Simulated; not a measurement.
# F2HSSn radical: a spread of methods and bases

How do the results and run time of F2HSSn radical respond when the settings are drawn wide?

Method: the settings change from run to run; program: unnamed code, Gaussian basis.

## Step 1: The relaxed structure

The geometry comes from an earlier relaxation with PBE0-D4 in a triple-zeta def2 set; it is a stationary point. Sn takes a core potential in def2 sets; no spin-orbit term is included.

SMILES `[F][Sn]([F])[SH]`, 5 atoms, charge 0, spin multiplicity 2.

Atoms are counted from 1 here; the program's logs count them from 0.

Bond lengths: F1–Sn2 1.919 Å, Sn2–F3 1.923 Å, Sn2–S4 2.423 Å, S4–H5 1.346 Å. Angles: F1–Sn2–F3 103.4°, F1–Sn2–S4 106.2°, F3–Sn2–S4 107.8°, Sn2–S4–H5 90.5°.

## Step 2: wB97M-V/x2c-TZVPPall

This run has charge +1, multiplicity 1, a point charge of 0.50 e beside it, high accuracy.

Contents of in.yaml:

```yaml
crystal:
  periodic: [false, false, false]
  atoms:
    - {symbol: F, position_ang: [-0.175516, -1.777615, 1.444551]}
    - {symbol: Sn, position_ang: [0.261817, -0.012935, 0.831912]}
    - {symbol: F, position_ang: [1.933081, -0.262634, -0.085357]}
    - {symbol: S, position_ang: [-1.412682, 0.560561, -0.823363]}
    - {symbol: H, position_ang: [-0.556901, 1.418924, -1.409143]}
basis:
  gaussian: {orbitals: x2c-TZVPPall, point_charges: [{charge: 0.50, position_ang: [6.412, 0.198, -0.201]}]}
total_charge: 1
hamiltonian: {xc: {name: wB97M-V}}
accuracy: high
output: {forces: true}
```

The run is started by

```bash
$ dft run in.yaml --threads 4 --pin off --events-out ev --progress --plain --max-ram 10444MiB
```

Log, cut to the lines that bear on the results:

```text
Functional definition: wB97M-V
  name "wB97M-V"
  cite "Mardirossian & Head-Gordon, J. Chem. Phys. 144, 214110 (2016) doi:10.1063/1.4952647"
  cite "Becke, J. Chem. Phys. 107, 8554 (1997) doi:10.1063/1.475007"
  cite "Vydrov & Van Voorhis, J. Chem. Phys. 133, 244103 (2010) doi:10.1063/1.3521275"
  # Of w^i u^j: cxij and so on, Table III.
[...]
  gx(w, u) = 1 - cx + cx01*u + cx10*w
  gss(w, u) = css00 + css04*u^4 + css10*w + css20*w^2 + css43*w^4*u^3
  gos(w, u) = cos00 + cos10*w + (cos20 + cos21*u)*w^2 + (cos60 + cos61*u)*w^6
[...]
      + integral(e_c_pw_mod_opposite_spin*gos(b97_w_opposite, b97_u_opposite)) + vv10(b, c)
3006 factors; integrals over basis functions are off by at most 1.0e-8 eV
403 factors; integrals over basis functions are off by at most 1.4e-9 eV
[...]
mean field -184375.68337058 eV, -6775.6813895421 hartree, gradient 5.9e-8 eV, S^2 0.000000; 0 other end points of the search recorded, 0 dependent functions left out
[...]
reference -184375.68337447 eV, -6775.6813896850 hartree; 42, 42 occupied and 136, 136 virtual orbitals, 3006 factors
Total energy: -184375.68337447 eV, -6775.6813896850 hartree
Relativity: scalar
Atom 0 at    -0.175516    -1.777615     1.444551 Å, force     0.468672     1.482831     0.126657 eV/Å
Atom 1 at     0.261817    -0.012935     0.831912 Å, force    -0.450023    -2.243846    -2.117898 eV/Å
Atom 2 at     1.933081    -0.262634    -0.085357 Å, force    -0.724433     0.521370     1.055999 eV/Å
Atom 3 at    -1.412682     0.560561    -0.823363 Å, force     0.541418     0.177389     1.061941 eV/Å
Atom 4 at    -0.556901     1.418924    -1.409143 Å, force     0.038811     0.080688    -0.098544 eV/Å
Dipole moment:    -0.517362     0.956544    -0.002608 e Å
```

It took 30 s on 4 threads of Intel Xeon at 2.60GHz, shared host; peak memory 1.3 GiB.

Largest force 3.118 eV/Å.

## Step 3: r2SCAN/def2-mTZVPP

This run has finite nuclei, D3(BJ) with three-body dispersion.

Edit in.yaml of step 2 so:

```diff
@@ -9,6 +9,5 @@
 basis:
-  gaussian: {orbitals: x2c-TZVPPall, point_charges: [{charge: 0.50, position_ang: [6.412, 0.198, -0.201]}]}
-total_charge: 1
-hamiltonian: {xc: {name: wB97M-V}}
-accuracy: high
+  gaussian: {orbitals: def2-mTZVPP, nuclear_model: gaussian}
+magnetization: {spin_polarized: true, initial_magnetization: 1}
+hamiltonian: {xc: {name: r2SCAN}, dispersion: d3bjatm}
 output: {forces: true}
```

The command is unchanged.

Log, cut to the lines that bear on the results:

```text
Functional definition: r2SCAN
  name "r2SCAN"
  cite "Furness, Kaplan, Ning, Perdew & Sun, J. Phys. Chem. Lett. 11, 8208 (2020) doi:10.1021/acs.jpclett.0c02405"
  cite "Furness, Kaplan, Ning, Perdew & Sun, J. Phys. Chem. Lett. 11, 9248 (2020) doi:10.1021/acs.jpclett.0c03077"
  parent r2scan
[...]
987 factors; their error is unknown
[...]
mean field -22120.74440010 eV, -812.9223627245 hartree, gradient 5.6e-5 eV, S^2 0.755879; 1 other end points of the search recorded, 0 dependent functions left out
[...]
reference -22120.74441488 eV, -812.9223632678 hartree; 29, 28 occupied and 87, 88 virtual orbitals, 987 factors
Total energy: -22120.77131593 eV, -812.9233518632 hartree
Atom 0 at    -0.175516    -1.777615     1.444551 Å, force    -0.136498    -0.515142     0.157623 eV/Å
Atom 1 at     0.261817    -0.012935     0.831912 Å, force    -0.157439     0.535054     0.320323 eV/Å
Atom 2 at     1.933081    -0.262634    -0.085357 Å, force     0.473676    -0.075635    -0.277363 eV/Å
Atom 3 at    -1.412682     0.560561    -0.823363 Å, force    -0.244940    -0.025968    -0.127916 eV/Å
Atom 4 at    -0.556901     1.418924    -1.409143 Å, force     0.065201     0.081690    -0.072667 eV/Å
Dipole moment:    -0.170460     0.613408     0.066585 e Å
```

Run time: 2.9 s. Hardware: 4 threads of Intel Xeon at 2.60GHz, shared host; peak memory 0.25 GiB.

Largest force 0.643 eV/Å, dipole 3.07 D, ⟨S²⟩ 0.756.

## Step 4: CAM-B3LYP/x2c-TZVPPall

Set apart from the defaults: atoms shaken by 0.15 Å, a grid of angular degree 11, D3(BJ) with three-body dispersion.

Contents of in.yaml:

```yaml
crystal:
  periodic: [false, false, false]
  atoms:
    - {symbol: F, position_ang: [-0.497120, -1.755331, 1.505458]}
    - {symbol: Sn, position_ang: [0.312660, -0.051290, 0.766231]}
    - {symbol: F, position_ang: [2.092973, -0.235190, -0.066315]}
    - {symbol: S, position_ang: [-1.380569, 0.598314, -0.638524]}
    - {symbol: H, position_ang: [-0.366006, 1.162865, -1.595133]}
basis:
  gaussian: {orbitals: x2c-TZVPPall, final_grid: {core_spheres: 5, valence_spheres: 4, degree: 11}}
magnetization: {spin_polarized: true, initial_magnetization: 1}
hamiltonian: {xc: {name: CAM-B3LYP}, dispersion: d3bjatm}
output: {forces: true}
```

Launched as before.

Log, cut to the lines that bear on the results:

```text
Functional definition: CAM-B3LYP
  name "CAM-B3LYP"
  cite "Yanai, Tew & Handy, Chem. Phys. Lett. 393, 51 (2004) doi:10.1016/j.cplett.2004.06.011"
  cite "Iikura, Tsuneda, Yanai & Hirao, J. Chem. Phys. 115, 3540 (2001) doi:10.1063/1.1383587"
  cite "Becke, Phys. Rev. A 38, 3098 (1988) doi:10.1103/PhysRevA.38.3098"
  cite "Lee, Yang & Parr, Phys. Rev. B 37, 785 (1988) doi:10.1103/PhysRevB.37.785"
  cite "Vosko, Wilk & Nusair, Can. J. Phys. 58, 1200 (1980) doi:10.1139/p80-159"
[...]
  # Exact exchange under (alpha + beta erf(omega r))/r, Becke's under what is left of 1/r.
[...]
1316 factors; their error is unknown
206 factors; integrals over basis functions are off by at most 1.2e-5 eV
[...]
mean field -184407.64290196 eV, -6776.8558806572 hartree, gradient 1.9e-5 eV, S^2 0.756647; 0 other end points of the search recorded, 0 dependent functions left out
[...]
reference -184407.64300425 eV, -6776.8558844164 hartree; 43, 42 occupied and 135, 136 virtual orbitals, 1316 factors
Total energy: -184407.74119633 eV, -6776.8594929087 hartree
Relativity: scalar
Atom 0 at    -0.497120    -1.755331     1.505458 Å, force     0.921572     1.160296    -0.557097 eV/Å
Atom 1 at     0.312660    -0.051290     0.766231 Å, force     0.917820    -1.616294     1.773322 eV/Å
Atom 2 at     2.092973    -0.235190    -0.066315 Å, force    -0.794238    -0.144860     0.107455 eV/Å
Atom 3 at    -1.380569     0.598314    -0.638524 Å, force     0.894375     1.570107    -3.080421 eV/Å
Atom 4 at    -0.366006     1.162865    -1.595133 Å, force    -1.939529    -0.969248     1.756742 eV/Å
Dipole moment:    -0.152589     0.654971    -0.137227 e Å
```

Wall time 4.2 s (4 threads of Intel Xeon at 2.60GHz, shared host); peak memory 0.79 GiB.

Largest force 3.571 eV/Å, dipole 3.30 D, ⟨S²⟩ 0.757.

## Step 5: wB97X-V/def2-TZVPD

This run has density fitting with def2-universal-jkfit.

Contents of in.yaml:

```yaml
crystal:
  periodic: [false, false, false]
  atoms:
    - {symbol: F, position_ang: [-0.175516, -1.777615, 1.444551]}
    - {symbol: Sn, position_ang: [0.261817, -0.012935, 0.831912]}
    - {symbol: F, position_ang: [1.933081, -0.262634, -0.085357]}
    - {symbol: S, position_ang: [-1.412682, 0.560561, -0.823363]}
    - {symbol: H, position_ang: [-0.556901, 1.418924, -1.409143]}
basis:
  gaussian: {orbitals: def2-TZVPD, fitting: {mean_field: def2-universal-jkfit}}
magnetization: {spin_polarized: true, initial_magnetization: 1}
hamiltonian: {xc: {name: wB97X-V}}
```

Same command.

Log, cut to the lines that bear on the results:

```text
Functional definition: wB97X-V
  name "wB97X-V"
  cite "Mardirossian & Head-Gordon, Phys. Chem. Chem. Phys. 16, 9904 (2014) doi:10.1039/C3CP54374A"
  cite "Becke, J. Chem. Phys. 107, 8554 (1997) doi:10.1063/1.475007"
  cite "Vydrov & Van Voorhis, J. Chem. Phys. 133, 244103 (2010) doi:10.1063/1.3521275"
[...]
      + integral(e_c_pw_opposite_spin*poly(b97_u_opposite, cos0, cos1)) + vv10(b, c)
518 factors; integrals over basis functions are off by at most 1.6e0 eV
518 factors; integrals over basis functions are off by at most 1.8e-4 eV
[...]
mean field -22117.70080577 eV, -812.8105126959 hartree, gradient 7.8e-5 eV, S^2 0.759982; 0 other end points of the search recorded, 0 dependent functions left out
reference -22117.70080332 eV, -812.8105126058 hartree; 29, 28 occupied and 162, 163 virtual orbitals, 518 factors
Total energy: -22117.70080332 eV, -812.8105126058 hartree
```

It took 6.5 s on 4 threads of Intel Xeon at 2.60GHz, shared host; peak memory 0.72 GiB.

⟨S²⟩ 0.760.

## Step 6: r2SCAN0/def2-TZVPD

This run has finite nuclei.

Edit in.yaml of step 5 so:

```diff
@@ -9,4 +9,4 @@
 basis:
-  gaussian: {orbitals: def2-TZVPD, fitting: {mean_field: def2-universal-jkfit}}
+  gaussian: {orbitals: def2-TZVPD, nuclear_model: gaussian}
 magnetization: {spin_polarized: true, initial_magnetization: 1}
-hamiltonian: {xc: {name: wB97X-V}}
+hamiltonian: {xc: {name: r2SCAN0}}
```

The command is unchanged.

Log, cut to the lines that bear on the results:

```text
Functional definition: r2SCAN0
  name "r2SCAN0"
  cite "Bursch, Neugebauer, Ehlert & Grimme, J. Chem. Phys. 156, 134105 (2022) doi:10.1063/5.0086040"
  cite "Furness, Kaplan, Ning, Perdew & Sun, J. Phys. Chem. Lett. 11, 8208 (2020) doi:10.1021/acs.jpclett.0c02405"
  cite "Furness, Kaplan, Ning, Perdew & Sun, J. Phys. Chem. Lett. 11, 9248 (2020) doi:10.1021/acs.jpclett.0c03077"
  parent r2scan
[...]
1248 factors; their error is unknown
[...]
mean field -22119.38826805 eV, -812.8725257911 hartree, gradient 1.7e-5 eV, S^2 0.760797; 0 other end points of the search recorded, 0 dependent functions left out
reference -22119.38829296 eV, -812.8725267063 hartree; 29, 28 occupied and 162, 163 virtual orbitals, 1248 factors
Total energy: -22119.38829296 eV, -812.8725267063 hartree
```

It took 5.5 s on 4 threads of Intel Xeon at 2.60GHz, shared host; peak memory 0.72 GiB.

⟨S²⟩ 0.761.

## Step 7: wB97X-V/def2-TZVP

This run has relativity set to none.

Edit in.yaml of step 6 so:

```diff
@@ -9,4 +9,5 @@
 basis:
-  gaussian: {orbitals: def2-TZVPD, nuclear_model: gaussian}
+  gaussian: {orbitals: def2-TZVP}
 magnetization: {spin_polarized: true, initial_magnetization: 1}
-hamiltonian: {xc: {name: r2SCAN0}}
+hamiltonian: {xc: {name: wB97X-V}, pseudopotentials: {relativity: none}}
+output: {forces: true}
```

Launched as before.

Log, cut to the lines that bear on the results:

```text
Functional definition: wB97X-V
  name "wB97X-V"
  cite "Mardirossian & Head-Gordon, Phys. Chem. Chem. Phys. 16, 9904 (2014) doi:10.1039/C3CP54374A"
  cite "Becke, J. Chem. Phys. 107, 8554 (1997) doi:10.1063/1.475007"
  cite "Vydrov & Van Voorhis, J. Chem. Phys. 133, 244103 (2010) doi:10.1063/1.3521275"
[...]
      + integral(e_c_pw_opposite_spin*poly(b97_u_opposite, cos0, cos1)) + vv10(b, c)
1059 factors; their error is unknown
202 factors; integrals over basis functions are off by at most 1.6e-5 eV
[...]
mean field -22117.60798761 eV, -812.8071016914 hartree, gradient 8.7e-5 eV, S^2 0.759910; 0 other end points of the search recorded, 0 dependent functions left out
[...]
reference -22117.60798587 eV, -812.8071016275 hartree; 29, 28 occupied and 126, 127 virtual orbitals, 1059 factors
Total energy: -22117.60798587 eV, -812.8071016275 hartree
Atom 0 at    -0.175516    -1.777615     1.444551 Å, force     0.016891     0.041122    -0.015090 eV/Å
Atom 1 at     0.261817    -0.012935     0.831912 Å, force    -0.089790    -0.015386    -0.105891 eV/Å
Atom 2 at     1.933081    -0.262634    -0.085357 Å, force    -0.048179     0.002878     0.021033 eV/Å
Atom 3 at    -1.412682     0.560561    -0.823363 Å, force     0.184821     0.015558     0.080012 eV/Å
Atom 4 at    -0.556901     1.418924    -1.409143 Å, force    -0.063743    -0.044173     0.019936 eV/Å
Dipole moment:    -0.169601     0.654369     0.099945 e Å
```

It took 6.5 s on 4 threads of Intel Xeon at 2.60GHz, shared host; peak memory 0.65 GiB.

Largest force 0.202 eV/Å, dipole 3.28 D, ⟨S²⟩ 0.760.

## Step 8: PBE/def2-TZVPP

Edit in.yaml of step 7 so:

```diff
@@ -9,5 +9,5 @@
 basis:
-  gaussian: {orbitals: def2-TZVP}
+  gaussian: {orbitals: def2-TZVPP}
 magnetization: {spin_polarized: true, initial_magnetization: 1}
-hamiltonian: {xc: {name: wB97X-V}, pseudopotentials: {relativity: none}}
+hamiltonian: {xc: {name: PBE}}
 output: {forces: true}
```

Same command.

Log, cut to the lines that bear on the results:

```text
Functional definition: PBE
  name "PBE"
  cite "Perdew, Burke & Ernzerhof, Phys. Rev. Lett. 77, 3865 (1996) doi:10.1103/PhysRevLett.77.3865"
  parent pbe
[...]
1043 factors; their error is unknown
[...]
mean field -22112.12841080 eV, -812.6057309581 hartree, gradient 2.5e-5 eV, S^2 0.752535; 1 other end points of the search recorded, 0 dependent functions left out
[...]
reference -22112.12845366 eV, -812.6057325331 hartree; 29, 28 occupied and 139, 140 virtual orbitals, 1043 factors
Total energy: -22112.12845366 eV, -812.6057325331 hartree
Atom 0 at    -0.175516    -1.777615     1.444551 Å, force    -0.171034    -0.653043     0.232194 eV/Å
Atom 1 at     0.261817    -0.012935     0.831912 Å, force    -0.162860     0.641332     0.374316 eV/Å
Atom 2 at     1.933081    -0.262634    -0.085357 Å, force     0.622991    -0.084597    -0.333205 eV/Å
Atom 3 at    -1.412682     0.560561    -0.823363 Å, force    -0.448057    -0.060235    -0.168089 eV/Å
Atom 4 at    -0.556901     1.418924    -1.409143 Å, force     0.158960     0.156544    -0.105216 eV/Å
Dipole moment:    -0.184068     0.600822     0.050923 e Å
```

Run time: 2 s. Hardware: 4 threads of Intel Xeon at 2.60GHz, shared host; peak memory 0.25 GiB.

Largest force 0.760 eV/Å, dipole 3.03 D, ⟨S²⟩ 0.753.

## Step 9: PBEsol/ANO-RCC-VTZP

This run has charge +1, multiplicity 1, unrestricted orbitals, D3(BJ) with three-body dispersion.

Edit in.yaml of step 8 so:

```diff
@@ -9,5 +9,5 @@
 basis:
-  gaussian: {orbitals: def2-TZVPP}
-magnetization: {spin_polarized: true, initial_magnetization: 1}
-hamiltonian: {xc: {name: PBE}}
-output: {forces: true}
+  gaussian: {orbitals: ANO-RCC-VTZP}
+total_charge: 1
+magnetization: {spin_polarized: true, initial_magnetization: 0}
+hamiltonian: {xc: {name: PBEsol}, dispersion: d3bjatm}
```

Launched as before.

Log:

```text
Functional definition: PBEsol
  name "PBEsol"
  cite "Perdew et al., Phys. Rev. Lett. 100, 136406 (2008) doi:10.1103/PhysRevLett.100.136406"
  cite "Perdew, Burke & Ernzerhof, Phys. Rev. Lett. 77, 3865 (1996) doi:10.1103/PhysRevLett.77.3865"
  parent pbesol
  exchange = pbesol_x
  correlation = pbesol_c
1463 factors; their error is unknown
mean field evaluation 1: about -184237.0748 eV, gradient 7.6e1 eV
mean field evaluation 2: about -183877.8840 eV, gradient 2.6e2 eV
mean field evaluation 4: about -184239.8754 eV, gradient 5.4e1 eV
mean field evaluation 8: about -184255.1062 eV, gradient 3.7e0 eV
mean field evaluation 16: about -184255.1666 eV, gradient 1.4e-2 eV
mean field evaluation 32: about -184255.0232 eV, gradient 1.1e0 eV
mean field -184255.16656548 eV, -6771.2524786437 hartree, gradient 7.0e-6 eV, S^2 0.000000; 3 other end points of the search recorded, 0 dependent functions left out
reference -184255.16666850 eV, -6771.2524824298 hartree; 42, 42 occupied and 134, 134 virtual orbitals, 1463 factors
Total energy: -184255.21233630 eV, -6771.2541606903 hartree
Relativity: scalar
```

It took 7.5 s on 4 threads of Intel Xeon at 2.60GHz, shared host; peak memory 0.45 GiB.

⟨S²⟩ 0.000.

## Step 10: The runs in one table

```
                 level  charge  multiplicity               geometry  functions  energy (eV)   time
  wB97M-V/x2c-TZVPPall       1             1  relaxed, point charge        178  -184375.683   30 s
    r2SCAN/def2-mTZVPP       0             2                relaxed        116   -22120.771  2.9 s
CAM-B3LYP/x2c-TZVPPall       0             2                 shaken        178  -184407.741  4.2 s
    wB97X-V/def2-TZVPD       0             2                relaxed        191   -22117.701  6.5 s
    r2SCAN0/def2-TZVPD       0             2                relaxed        191   -22119.388  5.5 s
     wB97X-V/def2-TZVP       0             2                relaxed        155   -22117.608  6.5 s
        PBE/def2-TZVPP       0             2                relaxed        168   -22112.128    2 s
   PBEsol/ANO-RCC-VTZP       1             1                relaxed        176  -184255.212  7.5 s
```

## Step 11: Summary of results

| quantity | value |
| --- | --- |
| runs | 8 |
| quickest | PBE/def2-TZVPP, 2 s |
| slowest | wB97M-V/x2c-TZVPPall, 30 s |
| spread of total energies, same state and geometry | 8.6 eV |
| dipole, same state and geometry | 3.03 to 3.28 D |

wB97M-V/x2c-TZVPPall took 15 times as long as PBE/def2-TZVPP. The jobs differ in tasks and options as well as level. The totals spread over 9 eV; they can't be compared across methods or bases. At the PBE0-D4/def2-TZVP geometry and in the same state, the sound runs without point charges leave forces up to 0.76 eV/Å (PBE/def2-TZVPP), against 3.6 eV/Å where the atoms were moved. At that geometry and state the dipole changes by 8 % between the lowest and highest value.
